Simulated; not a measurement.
**CHGeN (singlet): one geometry, many settings**

What do other methods and options give for CHGeN (singlet) at this geometry, and how long do they take?

The runs use an electronic-structure code, Gaussian basis; the settings change from run to run.

32 further runs of the same task are left out: 2 for a mislabelled method, 16 that didn't finish, 14 set aside as unsound or not needed.

## Step 1: What is computed

The geometry is a PBE0/def2-TZVP stationary point (not a proven minimum) of the parent state, kept for this charge and spin. No spin-orbit coupling is included. The filled d shell of Ge may be among the frozen orbitals whatever the setting's name suggests; the logs give the count.

4 atoms, charge 0, spin multiplicity 1.

Atoms are counted from 1 here; the program's logs count them from 0.

Bond lengths: Ge1–C2 1.884 Å, Ge1–H4 1.538 Å, C2–N3 1.158 Å. Angles: C2–Ge1–H4 117.5°, Ge1–C2–N3 176.0°.

## Step 2: HF/cc-pVDZ

Input file in.yaml:

```yaml
crystal:
  periodic: [false, false, false]
  atoms:
    - {symbol: Ge, position_ang: [0.000000, -0.035871, 0.645964]}
    - {symbol: C, position_ang: [0.000000, 0.061740, -1.235333]}
    - {symbol: N, position_ang: [0.000000, 0.040290, -2.393320]}
    - {symbol: H, position_ang: [0.000000, 1.289585, 1.425554]}
basis:
  gaussian: {orbitals: cc-pVDZ}
magnetization: {spin_polarized: false}
hamiltonian: {xc: hf}
scf: {lower_state_search: light}
output: {orbitals: {seedname: orbitals}}
```

The run is started by

```sh
$ dft run in.yaml --threads 1 --pin off --events-out ev --progress --plain --max-ram 2393MiB
```

The log of the run:

```text
Functional definition: HF
  name "HF"
  cite "Fock, Z. Phys. 61, 126 (1930) doi:10.1007/BF01340294"
  parent pbe
  exchange = exact_x
  correlation = 0
642 factors; integrals over basis functions are off by at most 1.1e-3 eV
mean field evaluation 1: about -58996.6715 eV, gradient 2.8e1 eV
mean field evaluation 2: about -58996.6755 eV, gradient 2.8e1 eV
mean field evaluation 4: about -58999.0817 eV, gradient 3.2e0 eV
mean field evaluation 8: about -58999.1376 eV, gradient 5.7e-4 eV
mean field evaluation 16: about -58999.1376 eV, gradient 9.5e-6 eV
mean field -58999.13757418 eV, -2168.1783147992 hartree, gradient 9.5e-6 eV, S^2 0.000000; 0 other end points of the search recorded, 0 dependent functions left out
reference -58999.13757418 eV, -2168.1783147992 hartree; 23, 23 occupied and 37, 37 virtual orbitals, 642 factors
Total energy: -58999.13757418 eV, -2168.1783147992 hartree
```

Wall time 2.4 s (1 thread of Intel Xeon at 2.50GHz, shared host).

## Step 3: CISD/def2-mTZVP

Edit in.yaml of step 2 so:

```diff
@@ -8,6 +8,4 @@
 basis:
-  gaussian: {orbitals: cc-pVDZ}
-magnetization: {spin_polarized: false}
-hamiltonian: {xc: hf}
+  gaussian: {orbitals: def2-mTZVP}
+correlation: {active_space: {ras: {orbitals: [7, 0, 54], electrons: 14, max_holes: 2, max_particles: 2}, fixed_orbitals: true}}
 scf: {lower_state_search: light}
-output: {orbitals: {seedname: orbitals}}
```

Launched as before.

The log of the run:

```text
Functional definition: HF
  name "HF"
  cite "Fock, Z. Phys. 61, 126 (1930) doi:10.1007/BF01340294"
  parent pbe
  exchange = exact_x
  correlation = 0
705 factors; integrals over basis functions are off by at most 7.6e-4 eV
mean field evaluation 1: about -58997.3727 eV, gradient 3.3e1 eV
mean field evaluation 2: about -58997.3768 eV, gradient 3.3e1 eV
mean field evaluation 4: about -59000.4224 eV, gradient 3.8e0 eV
mean field evaluation 8: about -59000.4930 eV, gradient 3.3e-1 eV
mean field evaluation 16: about -58995.8434 eV, gradient 1.4e-1 eV
mean field -59000.49377144 eV, -2168.2281541294 hartree, gradient 3.4e-6 eV, S^2 0.000000; 2 other end points of the search recorded, 0 dependent functions left out
reference -59000.49377144 eV, -2168.2281541294 hartree; 23, 23 occupied and 54, 54 virtual orbitals, 705 factors
state -59009.67319123 eV, -2168.5654915847 hartree
Total energy: -59009.67319123 eV, -2168.5654915847 hartree
```

Wall time 17 s (1 thread of Intel Xeon at 2.50GHz, shared host).

From the report: 109,967 determinants.

## Step 4: BCCD(T) on RHF/STO-3G

Input file in.yaml:

```yaml
crystal:
  periodic: [false, false, false]
  atoms:
    - {symbol: Ge, position_ang: [0.000000, -0.035871, 0.645964]}
    - {symbol: C, position_ang: [0.000000, 0.061740, -1.235333]}
    - {symbol: N, position_ang: [0.000000, 0.040290, -2.393320]}
    - {symbol: H, position_ang: [0.000000, 1.289585, 1.425554]}
basis:
  gaussian: {orbitals: STO-3G, fitting: {mean_field: def2-universal-jkfit}}
magnetization: {spin_polarized: false}
correlation: {method: bccd_t, electrons: outside_noble_gas}
```

The command is unchanged.

The log of the run, shortened:

```text
Functional definition: HF
  name "HF"
  cite "Fock, Z. Phys. 61, 126 (1930) doi:10.1007/BF01340294"
  parent pbe
[...]
436 factors; integrals over basis functions are off by at most 1.6e-2 eV
[...]
mean field -58324.75231128 eV, -2143.3951135025 hartree, gradient 1.2e-6 eV, S^2 0.000000; 0 other end points of the search recorded, 0 dependent functions left out; unrestricted orbitals would lower it
[...]
16 core orbitals not correlated, not the lowest: weight in the atoms' cores, before any rotation towards them, 0.837 or more for the frozen orbitals, at most 0.193 for the correlated occupied ones
reference -58324.75231128 eV, -2143.3951135025 hartree; 7, 7 occupied and 6, 6 virtual orbitals, 436 factors
second order -4.81513566 eV of doubles, -0.00000000 eV of singles
cycle   1  -4.88318492 eV  change   -6.8e-2 eV  update   7.7e-2
[...]
cycle  11  -5.26667715 eV  change    3.8e-7 eV  update   6.6e-6
perturbative correction -0.06774440 eV, -0.0024895606 hartree
Total energy: -58330.08673283 eV, -2143.5911498785 hartree
```

It took 1.8 s on 1 thread of Intel Xeon at 2.50GHz, shared host.

From the report: correlation -5.3344 eV; largest double amplitude 0.14.

## Step 5: MP2 on UHF/cc-pVDZ

Edit in.yaml of step 4 so:

```diff
@@ -8,4 +8,5 @@
 basis:
-  gaussian: {orbitals: STO-3G, fitting: {mean_field: def2-universal-jkfit}}
-magnetization: {spin_polarized: false}
-correlation: {method: bccd_t, electrons: outside_noble_gas}
+  gaussian: {orbitals: cc-pVDZ}
+magnetization: {spin_polarized: true, initial_magnetization: 0}
+correlation: {method: mp2, electrons: outside_noble_gas}
+output: {forces: true}
```

Launched as before.

The log of the run, shortened:

```text
Functional definition: HF
  name "HF"
  cite "Fock, Z. Phys. 61, 126 (1930) doi:10.1007/BF01340294"
  parent pbe
[...]
642 factors; integrals over basis functions are off by at most 1.1e-3 eV
[...]
mean field -58999.30036447 eV, -2168.1842972320 hartree, gradient 4.2e-6 eV, S^2 0.523243; 8 other end points of the search recorded, 0 dependent functions left out
16 core orbitals not correlated: weight in the atoms' cores, before any rotation towards them, 0.999 or more for the frozen orbitals, at most 0.001 for the correlated occupied ones
reference -58999.30036447 eV, -2168.1842972320 hartree; 7, 7 occupied and 37, 37 virtual orbitals, 642 factors
second order -9.23526754 eV of doubles, -0.00000000 eV of singles
[...]
Total energy: -59008.53563201 eV, -2168.5236870543 hartree
Atom 0 at     0.000000    -0.035871     0.645964 Å, force    -0.000000    -2.278523     2.298423 eV/Å
Atom 1 at     0.000000     0.061740    -1.235333 Å, force     0.000000     1.416245     1.614297 eV/Å
Atom 2 at     0.000000     0.040290    -2.393320 Å, force    -0.000000    -0.266721    -3.245820 eV/Å
Atom 3 at     0.000000     1.289585     1.425554 Å, force    -0.000000     1.128999    -0.666900 eV/Å
Dipole moment:     0.000000     0.162537     0.544299 e Å
```

Wall time 21 s (1 thread of Intel Xeon at 2.50GHz, shared host).

From the report: ⟨S²⟩ of the determinant 0.523 (pure singlet: 0.00). The determinant is far from a pure spin state, so its energy mixes those of several spin states (harmless only where they are near-degenerate, as at dissociation).

## Step 6: NEVPT2(6,6)/6-31G

Edit in.yaml of step 5 so:

```diff
@@ -8,5 +8,5 @@
 basis:
-  gaussian: {orbitals: cc-pVDZ}
-magnetization: {spin_polarized: true, initial_magnetization: 0}
-correlation: {method: mp2, electrons: outside_noble_gas}
+  gaussian: {orbitals: 6-31G}
+correlation: {method: sc_nevpt2, electrons: outside_noble_gas, active_space: {window: {electrons: 6, orbitals: 6}}}
+scf: {lower_state_search: off}
 output: {forces: true}
```

Launched as before.

The log of the run, shortened:

```text
Functional definition: HF
  name "HF"
  cite "Fock, Z. Phys. 61, 126 (1930) doi:10.1007/BF01340294"
  parent pbe
[...]
541 factors; integrals over basis functions are off by at most 4.3e-4 eV
[...]
mean field -58989.30848980 eV, -2167.8171026108 hartree, gradient 4.2e-6 eV, S^2 0.000000; 0 other end points of the search recorded, 0 dependent functions left out
reference -58989.30848980 eV, -2167.8171026108 hartree; 23, 23 occupied and 26, 26 virtual orbitals, 541 factors
state -58992.18374735 eV, -2167.9227663769 hartree
state -58992.18374735 eV, -2167.9227663769 hartree; corrected -58995.74913916 eV, -2168.0537921091 hartree
[...]
Total energy: -58995.74913916 eV, -2168.0537921091 hartree
Atom 0 at     0.000000    -0.035871     0.645964 Å, force     0.000000    -2.852499     2.560361 eV/Å
Atom 1 at     0.000000     0.061740    -1.235333 Å, force     0.000000     1.651295     2.131169 eV/Å
Atom 2 at     0.000000     0.040290    -2.393320 Å, force    -0.000000    -0.322360    -4.059339 eV/Å
Atom 3 at     0.000000     1.289585     1.425554 Å, force    -0.000000     1.523565    -0.632191 eV/Å
Dipole moment:    -0.000000     0.273505     0.521957 e Å
Checks for a lower state left out: stability, starts, cluster_reference, orbital_swaps, neighbouring_geometries, increment
```

It took 8.5 s on 1 thread of Intel Xeon at 2.50GHz, shared host.

From the report: 208 determinants; active occupations 1.98, 1.93, 1.93, 0.07, 0.07, 0.02.

## Step 7: CCSD on UHF/cc-pVDZ

Input file in.yaml:

```yaml
crystal:
  periodic: [false, false, false]
  atoms:
    - {symbol: Ge, position_ang: [0.000000, -0.035871, 0.645964]}
    - {symbol: C, position_ang: [0.000000, 0.061740, -1.235333]}
    - {symbol: N, position_ang: [0.000000, 0.040290, -2.393320]}
    - {symbol: H, position_ang: [0.000000, 1.289585, 1.425554]}
basis:
  gaussian: {orbitals: cc-pVDZ, fitting: {mean_field: def2-universal-jkfit}}
magnetization: {spin_polarized: true, initial_magnetization: 0}
correlation: {method: ccsd, electrons: outside_noble_gas, diis_vectors: 12}
accuracy: high
```

Same command.

The log of the run, shortened:

```text
Functional definition: HF
  name "HF"
  cite "Fock, Z. Phys. 61, 126 (1930) doi:10.1007/BF01340294"
  parent pbe
[...]
436 factors; integrals over basis functions are off by at most 3.7e-1 eV
[...]
mean field -58999.29776810 eV, -2168.1842018173 hartree, gradient 2.5e-8 eV, S^2 0.523190; 10 other end points of the search recorded, 0 dependent functions left out
determinant -58999.29776810 eV, -2168.1842018173 hartree, with singles and doubles -59009.16469189 eV, -2168.5468045786 hartree
determinant -58998.28116164 eV, -2168.1468422189 hartree, with singles and doubles -59008.10960392 eV, -2168.5080308106 hartree
determinant -58999.13501443 eV, -2168.1782207301 hartree, with singles and doubles -59009.26752332 eV, -2168.5505835639 hartree
16 core orbitals not correlated: weight in the atoms' cores, before any rotation towards them, 0.999 or more for the frozen orbitals, at most 0.001 for the correlated occupied ones
reference -58999.29776810 eV, -2168.1842018173 hartree; 7, 7 occupied and 37, 37 virtual orbitals, 436 factors
second order -9.23336082 eV of doubles, -0.00000000 eV of singles
cycle   1  -9.87146860 eV  change   -4.5e-3 eV  update   1.4e-2
[...]
cycle  26  -9.94829381 eV  change   -1.1e-9 eV  update  4.6e-10
Total energy: -59009.24606191 eV, -2168.5497948715 hartree
```

Run time: 41 s. Hardware: 1 thread of Intel Xeon at 2.50GHz, shared host.

From the report: ⟨S²⟩ of the determinant 0.523 (pure singlet: 0.00); correlation -9.9483 eV; T1 0.075; largest double amplitude 0.11. The determinant is far from a pure spin state, so its energy mixes those of several spin states (harmless only where they are near-degenerate, as at dissociation).

## Step 8: All runs side by side

Where basis and cores are those of an earlier RCCSDT(Q)/cc-pVDZ run (-59009.7631 eV), and the state is the same kind, the miss against it is given.

```
                level         correlated  functions  energy (eV)  from RCCSDT(Q) (meV)   time
           HF/cc-pVDZ                            60  -58999.1376               10625.5  2.4 s
      CISD/def2-mTZVP  outside noble gas         77  -59009.6732                         17 s
BCCD(T) on RHF/STO-3G  outside noble gas         29  -58330.0867                        1.8 s
   MP2 on UHF/cc-pVDZ  outside noble gas         60  -59008.5356                1227.5   21 s
    NEVPT2(6,6)/6-31G  outside noble gas         49  -58995.7491                        8.5 s
  CCSD on UHF/cc-pVDZ  outside noble gas         60  -59009.2461                 517.1   41 s
```

## Step 9: Results

| quantity | value |
| --- | --- |
| runs | 6 |
| quickest | BCCD(T) on RHF/STO-3G, 1.8 s |
| slowest | CCSD on UHF/cc-pVDZ, 41 s |

**Reading.** Total energies in different bases, with other cores or another treatment of relativity can't be set against each other. CCSD on UHF/cc-pVDZ took 23 times as long as BCCD(T) on RHF/STO-3G; the jobs differ in more than the method. Among the correlated runs with a miss given, it spans +517 to +1227 meV. Hartree-Fock, CASSCF and CASCI lack dynamic correlation by design.
